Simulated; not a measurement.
# MgAsH (singlet): PBE, BLYP, r2SCAN, B97M-V, PBE0, B3LYP, wB97M-V, B2PLYP over vertical spin and charge gaps, def2-QZVPP

How well do these functionals follow the top wave-function level for MgAsH (singlet) over vertical spin and charge gaps?

Program: an electronic-structure code, Gaussian basis. Level of theory: def2-QZVPP, all electrons in the functionals, frozen cores in the correlation of double hybrids and RPA. These are calculated values, not measurements.

Plan: PBE, BLYP, r2SCAN, B97M-V, PBE0, B3LYP, wB97M-V, B2PLYP, at charge 0, singlet; charge 1, doublet.

4 further runs of the same task are left out: 4 set aside as unsound or not needed.

### Step 1. What is computed

The geometry is a PBE0/def2-TZVP stationary point (not a proven minimum). No spin-orbit coupling is included. The filled d shell of As may be among the frozen orbitals whatever the setting's name suggests; the logs give the count.

3 atoms, charge 0, spin multiplicity 1.

Atoms are counted from 1 here; the program's logs count them from 0.

Bond lengths: As1–Mg2 2.546 Å, Mg2–H3 1.704 Å. Angles: As1–Mg2–H3 180.0°.

No dispersion term is added; B97M-V, wB97M-V hold VV10 nonlocal correlation. B3LYP takes the VWN-RPA correlation.

The geometry shown and the zero of energy belong to the point charge 0, singlet. The yardstick, RCCSD(T), and other wave-function levels (R restricted, U unrestricted, valence and pair active spaces) come from earlier runs.

### Step 2. PBE, charge 0, singlet

in.yaml reads:

```yaml
crystal:
  periodic: [false, false, false]
  atoms:
    - {symbol: As, position_ang: [0.000000, 0.000000, 2.265758]}
    - {symbol: Mg, position_ang: [0.000000, 0.000000, -0.280632]}
    - {symbol: H, position_ang: [0.000000, 0.000000, -1.985126]}
basis:
  gaussian: {orbitals: "def2-QZVPP.json"}
magnetization: {spin_polarized: true, initial_magnetization: 0}
hamiltonian: {xc: {name: PBE}}
output: {orbitals: {seedname: orbitals}}
```

On the command line:

```sh
$ dft run in.yaml --threads 1 --pin off --events-out ev --progress --plain --max-ram 2393MiB
```

Standard output:

```text
Functional definition: PBE
  name "PBE"
  cite "Perdew, Burke & Ernzerhof, Phys. Rev. Lett. 77, 3865 (1996) doi:10.1103/PhysRevLett.77.3865"
  parent pbe
  parameter kappa = 0.804
  parameter beta = 0.06672455060314922
  exchange = pbe_x(kappa = kappa, mu = beta*pi^2/3)
  correlation = pbe_c(beta = beta)
925 factors; their error is unknown
mean field evaluation 1: about -66286.9122 eV, gradient 1.5e1 eV
mean field evaluation 2: about -66286.8865 eV, gradient 1.5e1 eV
mean field evaluation 4: about -66288.3557 eV, gradient 6.0e0 eV
mean field evaluation 8: about -66288.3892 eV, gradient 5.2e0 eV
mean field evaluation 16: about -66289.4451 eV, gradient 5.2e-3 eV
mean field evaluation 32: about -66287.8333 eV, gradient 6.9e0 eV
mean field evaluation 64: about -66289.4447 eV, gradient 1.6e-1 eV
mean field evaluation 96: about -66289.2677 eV, gradient 1.2e0 eV
mean field evaluation 128: about -66288.3432 eV, gradient 5.4e-2 eV
mean field -66289.44495353 eV, -2436.0921694428 hartree, gradient 2.1e-5 eV, S^2 1.006337; 10 other end points of the search recorded, 0 dependent functions left out
reference -66289.44499853 eV, -2436.0921710962 hartree; 23, 23 occupied and 159, 159 virtual orbitals, 925 factors
Total energy: -66289.44499853 eV, -2436.0921710962 hartree
```

Run time: 36 s. Hardware: 1 thread of Arm Neoverse V2, shared host; peak memory 0.4 GiB.

From the report: ⟨S²⟩ of the determinant 1.006 (pure singlet: 0.00). The determinant is far from a pure spin state, so its energy mixes those of several spin states (harmless only where they are near-degenerate, as at dissociation).

### Step 3. PBE, charge 1, doublet

in.yaml: that of step 2 with these lines changed.

```diff
@@ -8,3 +8,4 @@
   gaussian: {orbitals: "def2-QZVPP.json"}
-magnetization: {spin_polarized: true, initial_magnetization: 0}
+total_charge: 1
+magnetization: {spin_polarized: true, initial_magnetization: 1}
 hamiltonian: {xc: {name: PBE}}
```

The command is unchanged.

Standard output, cut to the lines that bear on the results:

```text
Functional definition: PBE
  name "PBE"
  cite "Perdew, Burke & Ernzerhof, Phys. Rev. Lett. 77, 3865 (1996) doi:10.1103/PhysRevLett.77.3865"
  parent pbe
[...]
925 factors; their error is unknown
[...]
mean field -66281.15943593 eV, -2435.7876822869 hartree, gradient 2.2e-5 eV, S^2 1.590131; 14 other end points of the search recorded, 0 dependent functions left out
reference -66281.15947826 eV, -2435.7876838424 hartree; 23, 22 occupied and 159, 160 virtual orbitals, 925 factors
Total energy: -66281.15947826 eV, -2435.7876838424 hartree
```

Wall time 52 s (1 thread of Arm Neoverse V2, shared host); peak memory 0.4 GiB.

From the report: ⟨S²⟩ of the determinant 1.590 (pure doublet: 0.75). The determinant is far from a pure spin state, so its energy mixes those of several spin states (harmless only where they are near-degenerate, as at dissociation).

From charge 0, singlet: +799.4 kJ/mol.

### Step 4. BLYP, charge 0, singlet

in.yaml: that of step 3 with these lines changed.

```diff
@@ -8,5 +8,3 @@
   gaussian: {orbitals: "def2-QZVPP.json"}
-total_charge: 1
-magnetization: {spin_polarized: true, initial_magnetization: 1}
-hamiltonian: {xc: {name: PBE}}
-output: {orbitals: {seedname: orbitals}}
+magnetization: {spin_polarized: true, initial_magnetization: 0}
+hamiltonian: {xc: {name: BLYP}}
```

Launched as before.

Standard output, cut to the lines that bear on the results:

```text
Functional definition: BLYP
  name "BLYP"
  cite "Becke, Phys. Rev. A 38, 3098 (1988) doi:10.1103/PhysRevA.38.3098"
  cite "Lee, Yang & Parr, Phys. Rev. B 37, 785 (1988) doi:10.1103/PhysRevB.37.785"
[...]
925 factors; their error is unknown
[...]
mean field -66303.68385293 eV, -2436.6154393440 hartree, gradient 1.3e-5 eV, S^2 1.004313; 10 other end points of the search recorded, 0 dependent functions left out
reference -66303.68414637 eV, -2436.6154501278 hartree; 23, 23 occupied and 159, 159 virtual orbitals, 925 factors
Total energy: -66303.68414637 eV, -2436.6154501278 hartree
```

Wall time 37 s (1 thread of Arm Neoverse V2, shared host); peak memory 0.4 GiB.

From the report: ⟨S²⟩ of the determinant 1.004 (pure singlet: 0.00). The determinant is far from a pure spin state, so its energy mixes those of several spin states (harmless only where they are near-degenerate, as at dissociation).

### Step 5. BLYP, charge 1, doublet

in.yaml: that of step 4 with these lines changed.

```diff
@@ -8,3 +8,4 @@
   gaussian: {orbitals: "def2-QZVPP.json"}
-magnetization: {spin_polarized: true, initial_magnetization: 0}
+total_charge: 1
+magnetization: {spin_polarized: true, initial_magnetization: 1}
 hamiltonian: {xc: {name: BLYP}}
```

Launched as before.

Standard output, cut to the lines that bear on the results:

```text
Functional definition: BLYP
  name "BLYP"
  cite "Becke, Phys. Rev. A 38, 3098 (1988) doi:10.1103/PhysRevA.38.3098"
  cite "Lee, Yang & Parr, Phys. Rev. B 37, 785 (1988) doi:10.1103/PhysRevB.37.785"
[...]
925 factors; their error is unknown
[...]
mean field -66295.50494691 eV, -2436.3148700916 hartree, gradient 1.4e-5 eV, S^2 1.559813; 12 other end points of the search recorded, 0 dependent functions left out
reference -66295.50524674 eV, -2436.3148811103 hartree; 23, 22 occupied and 159, 160 virtual orbitals, 925 factors
Total energy: -66295.50524674 eV, -2436.3148811103 hartree
```

Wall time 58 s (1 thread of Arm Neoverse V2, shared host); peak memory 0.43 GiB.

From the report: ⟨S²⟩ of the determinant 1.560 (pure doublet: 0.75). The determinant is far from a pure spin state, so its energy mixes those of several spin states (harmless only where they are near-degenerate, as at dissociation).

From charge 0, singlet: +789.1 kJ/mol.

### Step 6. r2SCAN, charge 0, singlet

in.yaml: that of step 5 with these lines changed.

```diff
@@ -8,4 +8,3 @@
   gaussian: {orbitals: "def2-QZVPP.json"}
-total_charge: 1
-magnetization: {spin_polarized: true, initial_magnetization: 1}
-hamiltonian: {xc: {name: BLYP}}
+magnetization: {spin_polarized: true, initial_magnetization: 0}
+hamiltonian: {xc: {name: r2SCAN}}
```

The command is unchanged.

Standard output, cut to the lines that bear on the results:

```text
Functional definition: r2SCAN
  name "r2SCAN"
  cite "Furness, Kaplan, Ning, Perdew & Sun, J. Phys. Chem. Lett. 11, 8208 (2020) doi:10.1021/acs.jpclett.0c02405"
  cite "Furness, Kaplan, Ning, Perdew & Sun, J. Phys. Chem. Lett. 11, 9248 (2020) doi:10.1021/acs.jpclett.0c03077"
  parent r2scan
[...]
925 factors; their error is unknown
[...]
mean field -66301.03057114 eV, -2436.5179330368 hartree, gradient 8.2e-6 eV, S^2 1.013479; 8 other end points of the search recorded, 0 dependent functions left out
reference -66301.03059066 eV, -2436.5179337543 hartree; 23, 23 occupied and 159, 159 virtual orbitals, 925 factors
Total energy: -66301.03059066 eV, -2436.5179337543 hartree
```

It took 70 s on 1 thread of Arm Neoverse V2, shared host; peak memory 0.44 GiB.

From the report: ⟨S²⟩ of the determinant 1.013 (pure singlet: 0.00). The determinant is far from a pure spin state, so its energy mixes those of several spin states (harmless only where they are near-degenerate, as at dissociation).

### Step 7. r2SCAN, charge 1, doublet

in.yaml: that of step 6 with these lines changed.

```diff
@@ -8,3 +8,4 @@
   gaussian: {orbitals: "def2-QZVPP.json"}
-magnetization: {spin_polarized: true, initial_magnetization: 0}
+total_charge: 1
+magnetization: {spin_polarized: true, initial_magnetization: 1}
 hamiltonian: {xc: {name: r2SCAN}}
```

Launched as before.

Standard output, cut to the lines that bear on the results:

```text
Functional definition: r2SCAN
  name "r2SCAN"
  cite "Furness, Kaplan, Ning, Perdew & Sun, J. Phys. Chem. Lett. 11, 8208 (2020) doi:10.1021/acs.jpclett.0c02405"
  cite "Furness, Kaplan, Ning, Perdew & Sun, J. Phys. Chem. Lett. 11, 9248 (2020) doi:10.1021/acs.jpclett.0c03077"
  parent r2scan
[...]
925 factors; their error is unknown
[...]
mean field -66292.63452228 eV, -2436.2093839323 hartree, gradient 8.8e-6 eV, S^2 1.662757; 14 other end points of the search recorded, 0 dependent functions left out
reference -66292.63453872 eV, -2436.2093845362 hartree; 23, 22 occupied and 159, 160 virtual orbitals, 925 factors
Total energy: -66292.63453872 eV, -2436.2093845362 hartree
```

Wall time 2.1 min (1 thread of Arm Neoverse V2, shared host); peak memory 0.48 GiB.

From the report: ⟨S²⟩ of the determinant 1.663 (pure doublet: 0.75). The determinant is far from a pure spin state, so its energy mixes those of several spin states (harmless only where they are near-degenerate, as at dissociation).

From charge 0, singlet: +810.1 kJ/mol.

### Step 8. B97M-V, charge 0, singlet

in.yaml: that of step 7 with these lines changed.

```diff
@@ -8,4 +8,3 @@
   gaussian: {orbitals: "def2-QZVPP.json"}
-total_charge: 1
-magnetization: {spin_polarized: true, initial_magnetization: 1}
-hamiltonian: {xc: {name: r2SCAN}}
+magnetization: {spin_polarized: true, initial_magnetization: 0}
+hamiltonian: {xc: {name: B97M-V}}
```

The command is unchanged.

Standard output, cut to the lines that bear on the results:

```text
Functional definition: B97M-V
  name "B97M-V"
  cite "Mardirossian & Head-Gordon, J. Chem. Phys. 142, 074111 (2015) doi:10.1063/1.4907719"
  cite "Becke, J. Chem. Phys. 107, 8554 (1997) doi:10.1063/1.475007"
  cite "Vydrov & Van Voorhis, J. Chem. Phys. 133, 244103 (2010) doi:10.1063/1.3521275"
  # Of w^i u^j: cxij and so on, Table III.
[...]
  gx(w, u) = cx00 + cx01*u + cx02*u^2 + (cx10 + cx11*u)*w
  gss(w, u) = css00 + css02*u^2 + css10*w + (css32*w^3 + css42*w^4)*u^2
  gos(w, u) = cos00 + cos01*u + cos03*u^3 + cos10*w + cos32*w^3*u^2
[...]
      + integral(e_c_pw_mod_opposite_spin*gos(b97_w_opposite, b97_u_opposite)) + vv10(b, c)
925 factors; their error is unknown
[...]
mean field -66289.57018627 eV, -2436.0967716608 hartree, gradient 6.0e-5 eV, S^2 1.008855; 9 other end points of the search recorded, 0 dependent functions left out
reference -66289.57025242 eV, -2436.0967740918 hartree; 23, 23 occupied and 159, 159 virtual orbitals, 925 factors
Total energy: -66289.57025242 eV, -2436.0967740918 hartree
```

It took 1.9 min on 1 thread of Arm Neoverse V2, shared host; peak memory 0.53 GiB.

From the report: ⟨S²⟩ of the determinant 1.009 (pure singlet: 0.00). The determinant is far from a pure spin state, so its energy mixes those of several spin states (harmless only where they are near-degenerate, as at dissociation).

### Step 9. B97M-V, charge 1, doublet

in.yaml: that of step 8 with these lines changed.

```diff
@@ -8,3 +8,4 @@
   gaussian: {orbitals: "def2-QZVPP.json"}
-magnetization: {spin_polarized: true, initial_magnetization: 0}
+total_charge: 1
+magnetization: {spin_polarized: true, initial_magnetization: 1}
 hamiltonian: {xc: {name: B97M-V}}
```

The command is unchanged.

Standard output, cut to the lines that bear on the results:

```text
Functional definition: B97M-V
  name "B97M-V"
  cite "Mardirossian & Head-Gordon, J. Chem. Phys. 142, 074111 (2015) doi:10.1063/1.4907719"
  cite "Becke, J. Chem. Phys. 107, 8554 (1997) doi:10.1063/1.475007"
  cite "Vydrov & Van Voorhis, J. Chem. Phys. 133, 244103 (2010) doi:10.1063/1.3521275"
  # Of w^i u^j: cxij and so on, Table III.
[...]
  gx(w, u) = cx00 + cx01*u + cx02*u^2 + (cx10 + cx11*u)*w
  gss(w, u) = css00 + css02*u^2 + css10*w + (css32*w^3 + css42*w^4)*u^2
  gos(w, u) = cos00 + cos01*u + cos03*u^3 + cos10*w + cos32*w^3*u^2
[...]
      + integral(e_c_pw_mod_opposite_spin*gos(b97_w_opposite, b97_u_opposite)) + vv10(b, c)
925 factors; their error is unknown
[...]
mean field -66281.19620730 eV, -2435.7890336097 hartree, gradient 5.5e-6 eV, S^2 1.536423; 15 other end points of the search recorded, 0 dependent functions left out
reference -66281.19626877 eV, -2435.7890358690 hartree; 23, 22 occupied and 159, 160 virtual orbitals, 925 factors
Total energy: -66281.19626877 eV, -2435.7890358690 hartree
```

Wall time 3 min (1 thread of Arm Neoverse V2, shared host); peak memory 0.56 GiB.

From the report: ⟨S²⟩ of the determinant 1.536 (pure doublet: 0.75). The determinant is far from a pure spin state, so its energy mixes those of several spin states (harmless only where they are near-degenerate, as at dissociation).

From charge 0, singlet: +808.0 kJ/mol.

### Step 10. PBE0, charge 0, singlet

in.yaml: that of step 9 with these lines changed.

```diff
@@ -8,4 +8,4 @@
   gaussian: {orbitals: "def2-QZVPP.json"}
-total_charge: 1
-magnetization: {spin_polarized: true, initial_magnetization: 1}
-hamiltonian: {xc: {name: B97M-V}}
+magnetization: {spin_polarized: true, initial_magnetization: 0}
+hamiltonian: {xc: {name: PBE0}}
+output: {orbitals: {seedname: orbitals}}
```

Same command.

Standard output, cut to the lines that bear on the results:

```text
Functional definition: PBE0
  name "PBE0"
  cite "Adamo & Barone, J. Chem. Phys. 110, 6158 (1999) doi:10.1063/1.478522"
  cite "Perdew, Burke & Ernzerhof, Phys. Rev. Lett. 77, 3865 (1996) doi:10.1103/PhysRevLett.77.3865"
  parent pbe
[...]
994 factors; their error is unknown
[...]
mean field -66291.70654764 eV, -2436.1752814934 hartree, gradient 2.1e-5 eV, S^2 1.009385; 6 other end points of the search recorded, 0 dependent functions left out
reference -66291.70658086 eV, -2436.1752827141 hartree; 23, 23 occupied and 159, 159 virtual orbitals, 994 factors
Total energy: -66291.70658086 eV, -2436.1752827141 hartree
```

It took 30 s on 1 thread of Arm Neoverse V2, shared host; peak memory 0.46 GiB.

From the report: ⟨S²⟩ of the determinant 1.009 (pure singlet: 0.00). The determinant is far from a pure spin state, so its energy mixes those of several spin states (harmless only where they are near-degenerate, as at dissociation).

### Step 11. PBE0, charge 1, doublet

in.yaml: that of step 10 with these lines changed.

```diff
@@ -8,3 +8,4 @@
   gaussian: {orbitals: "def2-QZVPP.json"}
-magnetization: {spin_polarized: true, initial_magnetization: 0}
+total_charge: 1
+magnetization: {spin_polarized: true, initial_magnetization: 1}
 hamiltonian: {xc: {name: PBE0}}
```

The command is unchanged.

Standard output, cut to the lines that bear on the results:

```text
Functional definition: PBE0
  name "PBE0"
  cite "Adamo & Barone, J. Chem. Phys. 110, 6158 (1999) doi:10.1063/1.478522"
  cite "Perdew, Burke & Ernzerhof, Phys. Rev. Lett. 77, 3865 (1996) doi:10.1103/PhysRevLett.77.3865"
  parent pbe
[...]
994 factors; their error is unknown
[...]
mean field -66283.28006989 eV, -2435.8656141475 hartree, gradient 4.5e-6 eV, S^2 1.590107; 12 other end points of the search recorded, 0 dependent functions left out
reference -66283.28010185 eV, -2435.8656153220 hartree; 23, 22 occupied and 159, 160 virtual orbitals, 994 factors
Total energy: -66283.28010185 eV, -2435.8656153220 hartree
```

Run time: 59 s. Hardware: 1 thread of Arm Neoverse V2, shared host; peak memory 0.6 GiB.

From the report: ⟨S²⟩ of the determinant 1.590 (pure doublet: 0.75). The determinant is far from a pure spin state, so its energy mixes those of several spin states (harmless only where they are near-degenerate, as at dissociation).

From charge 0, singlet: +813.0 kJ/mol.

### Step 12. B3LYP, charge 0, singlet

in.yaml: that of step 11 with these lines changed.

```diff
@@ -8,5 +8,3 @@
   gaussian: {orbitals: "def2-QZVPP.json"}
-total_charge: 1
-magnetization: {spin_polarized: true, initial_magnetization: 1}
-hamiltonian: {xc: {name: PBE0}}
-output: {orbitals: {seedname: orbitals}}
+magnetization: {spin_polarized: true, initial_magnetization: 0}
+hamiltonian: {xc: {name: B3LYP}}
```

Same command.

Standard output, cut to the lines that bear on the results:

```text
Functional definition: B3LYP
  name "B3LYP"
  cite "Stephens, Devlin, Chabalowski & Frisch, J. Phys. Chem. 98, 11623 (1994) doi:10.1021/j100096a001"
  cite "Becke, Phys. Rev. A 38, 3098 (1988) doi:10.1103/PhysRevA.38.3098"
  cite "Lee, Yang & Parr, Phys. Rev. B 37, 785 (1988) doi:10.1103/PhysRevB.37.785"
  cite "Vosko, Wilk & Nusair, Can. J. Phys. 58, 1200 (1980) doi:10.1139/p80-159"
[...]
967 factors; their error is unknown
[...]
mean field -66303.90408517 eV, -2436.6235327298 hartree, gradient 1.5e-5 eV, S^2 1.006076; 8 other end points of the search recorded, 0 dependent functions left out
reference -66303.90430800 eV, -2436.6235409184 hartree; 23, 23 occupied and 159, 159 virtual orbitals, 967 factors
Total energy: -66303.90430800 eV, -2436.6235409184 hartree
```

Wall time 46 s (1 thread of Arm Neoverse V2, shared host); peak memory 0.53 GiB.

From the report: ⟨S²⟩ of the determinant 1.006 (pure singlet: 0.00). The determinant is far from a pure spin state, so its energy mixes those of several spin states (harmless only where they are near-degenerate, as at dissociation).

### Step 13. B3LYP, charge 1, doublet

in.yaml: that of step 12 with these lines changed.

```diff
@@ -8,3 +8,4 @@
   gaussian: {orbitals: "def2-QZVPP.json"}
-magnetization: {spin_polarized: true, initial_magnetization: 0}
+total_charge: 1
+magnetization: {spin_polarized: true, initial_magnetization: 1}
 hamiltonian: {xc: {name: B3LYP}}
```

Launched as before.

Standard output, cut to the lines that bear on the results:

```text
Functional definition: B3LYP
  name "B3LYP"
  cite "Stephens, Devlin, Chabalowski & Frisch, J. Phys. Chem. 98, 11623 (1994) doi:10.1021/j100096a001"
  cite "Becke, Phys. Rev. A 38, 3098 (1988) doi:10.1103/PhysRevA.38.3098"
  cite "Lee, Yang & Parr, Phys. Rev. B 37, 785 (1988) doi:10.1103/PhysRevB.37.785"
  cite "Vosko, Wilk & Nusair, Can. J. Phys. 58, 1200 (1980) doi:10.1139/p80-159"
[...]
967 factors; their error is unknown
[...]
mean field -66295.45167570 eV, -2436.3129124108 hartree, gradient 1.4e-5 eV, S^2 1.555946; 17 other end points of the search recorded, 0 dependent functions left out
reference -66295.45190134 eV, -2436.3129207029 hartree; 23, 22 occupied and 159, 160 virtual orbitals, 967 factors
Total energy: -66295.45190134 eV, -2436.3129207029 hartree
```

It took 98 s on 1 thread of Arm Neoverse V2, shared host; peak memory 0.61 GiB.

From the report: ⟨S²⟩ of the determinant 1.556 (pure doublet: 0.75). The determinant is far from a pure spin state, so its energy mixes those of several spin states (harmless only where they are near-degenerate, as at dissociation).

From charge 0, singlet: +815.5 kJ/mol.

### Step 14. wB97M-V, charge 0, singlet

in.yaml: that of step 13 with these lines changed.

```diff
@@ -8,4 +8,4 @@
   gaussian: {orbitals: "def2-QZVPP.json"}
-total_charge: 1
-magnetization: {spin_polarized: true, initial_magnetization: 1}
-hamiltonian: {xc: {name: B3LYP}}
+magnetization: {spin_polarized: true, initial_magnetization: 0}
+hamiltonian: {xc: {name: wB97M-V}}
+output: {orbitals: {seedname: orbitals}}
```

The command is unchanged.

Standard output, cut to the lines that bear on the results:

```text
Functional definition: wB97M-V
  name "wB97M-V"
  cite "Mardirossian & Head-Gordon, J. Chem. Phys. 144, 214110 (2016) doi:10.1063/1.4952647"
  cite "Becke, J. Chem. Phys. 107, 8554 (1997) doi:10.1063/1.475007"
  cite "Vydrov & Van Voorhis, J. Chem. Phys. 133, 244103 (2010) doi:10.1063/1.3521275"
  # Of w^i u^j: cxij and so on, Table III.
[...]
  gx(w, u) = 1 - cx + cx01*u + cx10*w
  gss(w, u) = css00 + css04*u^4 + css10*w + css20*w^2 + css43*w^4*u^3
  gos(w, u) = cos00 + cos10*w + (cos20 + cos21*u)*w^2 + (cos60 + cos61*u)*w^6
[...]
      + integral(e_c_pw_mod_opposite_spin*gos(b97_w_opposite, b97_u_opposite)) + vv10(b, c)
957 factors; their error is unknown
204 factors; integrals over basis functions are off by at most 3.8e-5 eV
[...]
mean field -66298.17119097 eV, -2436.4128527538 hartree, gradient 2.7e-5 eV, S^2 1.005116; 5 other end points of the search recorded, 0 dependent functions left out
reference -66298.17124161 eV, -2436.4128546148 hartree; 23, 23 occupied and 159, 159 virtual orbitals, 957 factors
Total energy: -66298.17124161 eV, -2436.4128546148 hartree
```

It took 94 s on 1 thread of Arm Neoverse V2, shared host; peak memory 0.75 GiB.

From the report: ⟨S²⟩ of the determinant 1.005 (pure singlet: 0.00). The determinant is far from a pure spin state, so its energy mixes those of several spin states (harmless only where they are near-degenerate, as at dissociation).

(Part 1 of 2 ends here.)
